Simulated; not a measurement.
# ZrOs: stress in a strained cell

ZrOs is deformed so: zz strain of +1 %. What stress and forces result, by LAPW, PAW and all-electron datasets made for the crystal?

Program: an electronic-structure code. Level of theory: DFT LDA, scalar-relativistic. These are calculated values, not measurements.

**1. Starting point**

Symmetry: Pm-3m, No. 221, cubic system. The conventional cell has a = 3.263 Å, b = 3.263 Å, c = 3.263 Å, α = 90.00°, β = 90.00°, γ = 90.00°. Around Zr (site symmetry m-3m) lie 8 Os at 2.83 Å. Around Os (site symmetry m-3m) lie 8 Zr at 2.83 Å.

Coordinates:

```cif
data_structure
_symmetry_space_group_name_H-M 'Pm-3m'
_symmetry_Int_Tables_number 221
_cell_length_a 3.2630
_cell_length_b 3.2630
_cell_length_c 3.2630
_cell_angle_alpha 90.000
_cell_angle_beta 90.000
_cell_angle_gamma 90.000
_cell_volume 34.74
loop_
_atom_site_label
_atom_site_type_symbol
_atom_site_symmetry_multiplicity
_atom_site_Wyckoff_symbol
_atom_site_fract_x
_atom_site_fract_y
_atom_site_fract_z
_atom_site_occupancy
Zr1 Zr 1 b 0.50000 0.50000 0.50000 1
Os1 Os 1 a 0.00000 0.00000 0.00000 1
```

The file gives the conventional cell by its symmetry; the runs use the cell typed in the input.

Atoms are numbered in the order of the input: Zr1, Os2.

**2. The deformed structure**

Space group Pm-3m before, P4/mmm after.

**3. All-electron LAPW**

Contents of input.yaml:

```yaml
crystal:
  lattice:
    - [3.263, 0.0, 0.0]
    - [0.0, 3.263, 0.0]
    - [0.0, 0.0, 3.29563]
  atoms:
    - { symbol: Zr, position: [0.5, 0.5, 0.5] }
    - { symbol: Os, position: [0.0, 0.0, 0.0] }
kpoints:
  mp_grid: { grid: [13, 13, 13] }
  band_path:
    path:
      - [0.0, 0.0, 0.0]
      - [0.0, 0.5, 0.0]
      - [0.5, 0.5, 0.0]
      - [0.0, 0.0, 0.0]
      - [0.0, 0.0, 0.5]
      - [0.0, 0.5, 0.5]
      - [0.5, 0.5, 0.5]
      - [0.0, 0.0, 0.5]
      - [0.0, 0.5, 0.0]
    npoints: 5
scf:
  occupations: { method: fermi_dirac, width: 0.03 }
hamiltonian:
  xc: lda
  pseudopotentials: { kind: all_electron, lapw: { basis_error: 0.00025 } }
output:
  forces: true
  stress: true
  eigenvalues: true
```

Command:

```console
> dft run input.yaml --threads 1 --pin off --max-ram 3072MiB --backend cpu --events-out ev --progress --plain --runs-dir out
```

Standard output, shortened:

```text
LAPW: plane waves up to 8.390 Å⁻¹, error target 2.5e-4 eV per atom; small_component_spin mean_spin; Zr in spheres of 1.361 Å, 30 of its electrons in bands, Dirac shells []; Os in spheres of 1.474 Å, 40 of its electrons in bands, Dirac shells []
[...]
Pseudopotentials: kind: all_electron
Pseudopotential: Zr, LAPW, valence charge 30, Koelling and Harmon's equation, gaussian nucleus
Pseudopotential: Os, LAPW, valence charge 40, Koelling and Harmon's equation, gaussian nucleus
Functional definition: SPW92
[...]
Crystal: 2 atoms, lattice volume = 35.089 Å³
Basis set: ecut = 268.21345403334743 eV, 365 PW (Γ), exchange–correlation at level 2
Bands: 42, of which v1, the nominal top of the filled ones, is band 35 counted from 1 (34 counted from 0)
Symmetry: 16 space group operations
Space group: P4/mmm (ITA 123), of the structure as read, at distance tolerance 3.3e-5 Å
k-points: 196 of 2197
[...]
SCF iter   1: F=—  HF=-566982.224175 eV  |F-HF|=—  |Δ(HF+E_count)|=         —  Δρ=2.82e-2  dr2=3.90e-1  ethr=5.56e-4  ⟨swp⟩=2.5  Hψ=50364  notcnv=0
[...]
the basis was enlarged: its passes take 2.1 MiB over the memory plan, 1 of 1 planned eigensolver slots
[...]
SCF iter  10: F=-566981.932025 eV  HF=-566981.932025 eV  |F-HF|=1.09e-8  |Δ(HF+E_count)|=   3.99e-8  Δρ=8.92e-6  dr2=2.84e-8  ethr=8.85e-10  ⟨swp⟩=2.0  Hψ=24712  notcnv=0
[...]
NSCF: frozen V_eff on 41 k-points
SCF converged after 10 iterations
Free energy (F): -566981.932025 eV
[...]
E sigma→0 (E₀):  -566981.930960 eV
Entropy (-TS):   -0.002129 eV (-1.065 meV/atom)
Fermi energy:    23.180939 eV
[...]
--- Forces (eV/Å), atoms counted from 1 ---
  atom   1  Zr    -0.00000000    -0.00000000     0.00000000
  atom   2  Os    -0.00000000     0.00000000     0.00000000
[...]
--- Stress (GPa, compression-positive) ---
       -8.806020       0.000000       0.000000
        0.000000      -8.806020       0.000000
        0.000000       0.000000     -10.651398
  P = ⅓ Tr σ = -9.4211 GPa (-94.211 kbar)
--- Band table (eV; the first three rows and the last of 196) ---
[...]
```

It took 1.8 min on 1 thread of Arm Neoverse V1, shared host; peak memory 0.95 GiB.

Read from it: pressure -9.42 GPa; no gap.

**4. PAW with frozen cores**

Contents of input.yaml:

```yaml
crystal:
  lattice:
    - [3.263, 0.0, 0.0]
    - [0.0, 3.263, 0.0]
    - [0.0, 0.0, 3.29563]
  atoms:
    - { symbol: Zr, position: [0.5, 0.5, 0.5] }
    - { symbol: Os, position: [0.0, 0.0, 0.0] }
kpoints:
  mp_grid: { grid: [13, 13, 13] }
scf:
  occupations: { method: fermi_dirac, width: 0.03 }
hamiltonian:
  xc: lda
  pseudopotentials: { kind: paw }
output:
  forces: true
  stress: true
  eigenvalues: true
  efg: { contact_densities: true }
```

Command:

```console
> dft run input.yaml --threads 1 --pin off --max-ram 3072MiB --backend cpu --events-out ev --progress --plain --runs-dir out
```

Standard output, shortened:

```text
Zr, Os: output.efg is read without spin–orbit coupling, which moves field gradients at and beside such atoms by some per cent and up to a factor of two; PAW files take it under magnetization.noncollinear and magnetization.spin_orbit
[...]
Pseudopotentials: kind: paw
Pseudopotential: Zr, paw, valence charge 12, recommended cutoff 420 eV (normal)
Pseudopotential: Os, paw, valence charge 16, recommended cutoff 420 eV (normal)
[... 1 set-up line as earlier in the session ...]
[...]
Crystal: 2 atoms, lattice volume = 35.089 Å³
Basis set: ecut = 420 eV, 707 PW (Γ)
Bands: 18, of which v1, the nominal top of the filled ones, is band 14 counted from 1 (13 counted from 0)
[... 2 set-up lines as earlier in the session ...]
k-points: 196 of 2197
[...]
  atom   1  Zr     0.00000000     0.00000000     0.00000000
  atom   2  Os    -0.00000000     0.00000000     0.00000000
[...]
--- Stress (GPa, compression-positive) ---
       -8.827344       0.000000       0.000000
        0.000000      -8.827344       0.000000
        0.000000       0.000000     -10.674488
  P = ⅓ Tr σ = -9.4431 GPa (-94.431 kbar)
--- PAW observables at the nuclei: V_zz in 10²¹ V/m², potentials from the cell's mean, atoms counted from 1 ---
  atom   1  Zr V_zz =    -0.215199   η = 0.0000   by run symmetry: allowed
            electrostatic potential = -5936.412686 V   contact ρ = 488389.081367 e/Å³
  atom   2  Os V_zz =    +2.141181   η = 0.0000   by run symmetry: allowed
            electrostatic potential = -15461.392982 V   contact ρ = 10272536.150893 e/Å³
--- Band table (eV; the first three rows and the last of 196) ---
  k-point 0: bands = ["-66.6086", "-29.3088", "-25.9715", "-25.9592", "-25.9592", "-7.2268", "-7.2121", "-7.2121", "11.4020", "14.1965", "14.2167", "17.7347", "17.7347", "17.8285", "21.3458", "21.4893", "24.4474", "24.4668"]
[...]
```

It took 7.8 s on 1 thread of Arm Neoverse V1, shared host; peak memory 0.45 GiB.

Result: pressure -9.44 GPa; no gap; Vzz Zr1 -0.22 (η = 0.00), Os2 2.14 (η = 0.00) (10²¹ V/m²).

**5. Datasets made for this crystal**

Edit input.yaml of step 4 so:

```diff
@@ -14,3 +14,3 @@
   xc: lda
-  pseudopotentials: { kind: paw }
+  pseudopotentials: { kind: all_electron, datasets: crystal }
 output:
```

Command:

```console
> dft run input.yaml --threads 1 --pin off --max-ram 3072MiB --backend cpu --events-out ev --progress --plain --runs-dir out
```

Standard output, shortened:

```text
[...]
band count auto-derived: 28 (N_el = 42.0; filled up to band 21; 26 by the electrons, moments and atoms)
Zr, Os: output.efg is read without spin–orbit coupling, which moves field gradients at and beside such atoms by some per cent and up to a factor of two; PAW files take it under magnetization.noncollinear and magnetization.spin_orbit
[...]
[... 1 set-up line as earlier in the session ...]
Pseudopotential: Zr, paw, valence charge 12, recommended cutoff 460 eV (normal), Koelling and Harmon's equation, gaussian nucleus
Pseudopotential: Os, paw, valence charge 30, recommended cutoff 460 eV (normal), Koelling and Harmon's equation, gaussian nucleus
[... 1 set-up line as earlier in the session ...]
[...]
Crystal: 2 atoms, lattice volume = 35.089 Å³
Basis set: ecut = 460 eV, 759 PW (Γ)
Bands: 28, of which v1, the nominal top of the filled ones, is band 21 counted from 1 (20 counted from 0)
[...]
Fermi energy:    23.180946 eV
[...]
  The terms above E_closure are by the made datasets' own strengths, without shells solved beside the bands.
--- Forces (eV/Å), atoms counted from 1 ---
  atom   1  Zr     0.00000000     0.00000000     0.00000000
  atom   2  Os    -0.00000000    -0.00000000     0.00000000
[...]
--- Stress (GPa, compression-positive) ---
       -8.803914       0.000000       0.000000
        0.000000      -8.803914       0.000000
        0.000000       0.000000     -10.649262
  P = ⅓ Tr σ = -9.4190 GPa (-94.190 kbar)
--- PAW observables at the nuclei: V_zz in 10²¹ V/m², potentials from the cell's mean, atoms counted from 1 ---
  atom   1  Zr V_zz =    -0.220041   η = 0.0000   by run symmetry: allowed
            electrostatic potential = -5932.285803 V   contact ρ = 488445.938203 e/Å³
  atom   2  Os V_zz =    +2.171809   η = 0.0000   by run symmetry: allowed
            electrostatic potential = -15455.143298 V   contact ρ = 10266690.872125 e/Å³
--- Band table (eV; the first three rows and the last of 196) ---
[... band rows left out ...]
[...]
```

Run time: 58 s. Hardware: 1 thread of Arm Neoverse V1, shared host; peak memory 1.2 GiB.

Read from it: pressure -9.42 GPa; no gap; Vzz Zr1 -0.22 (η = 0.00), Os2 2.17 (η = 0.00) (10²¹ V/m²).

**6. Stress and forces compared**

Stress (GPa, compression positive):

```tsv
method	xx	yy	zz	yz	xz	xy
LAPW	-8.81	-8.81	-10.65	0.00	0.00	0.00
PAW	-8.83	-8.83	-10.67	0.00	0.00	0.00
crystal datasets	-8.80	-8.80	-10.65	0.00	0.00	0.00
```

| method | pressure (GPa) | Vzz Zr1 (10²¹ V/m²) | Vzz Os2 (10²¹ V/m²) | SCF cycles, all passes |
| --- | --- | --- | --- | --- |
| LAPW | -9.42 | – | – | 10 |
| PAW | -9.44 | -0.22 | 2.14 | 6 |
| crystal datasets | -9.42 | -0.22 | 2.17 | 11 |

**7. Outcome**

| quantity | value |
| --- | --- |
| pressure | LAPW -9.42, PAW -9.44, crystal datasets -9.42 GPa |
| largest shear or deviatoric stress (LAPW) | 1.23 GPa |

What this shows: The largest part of the stress beyond the pressure is 1.23 GPa in size, in the zz component; the atoms are carried along and not relaxed. No run of the undeformed cell stands beside it, so the pressure holds what the given cell had before the change. PAW: stress within 0.02 GPa of LAPW. Crystal datasets: stress within 0.01 GPa of LAPW. Spin-orbit coupling is left out, though the cell holds Os; in elements this heavy it can shift bands and gaps by tenths of an eV.
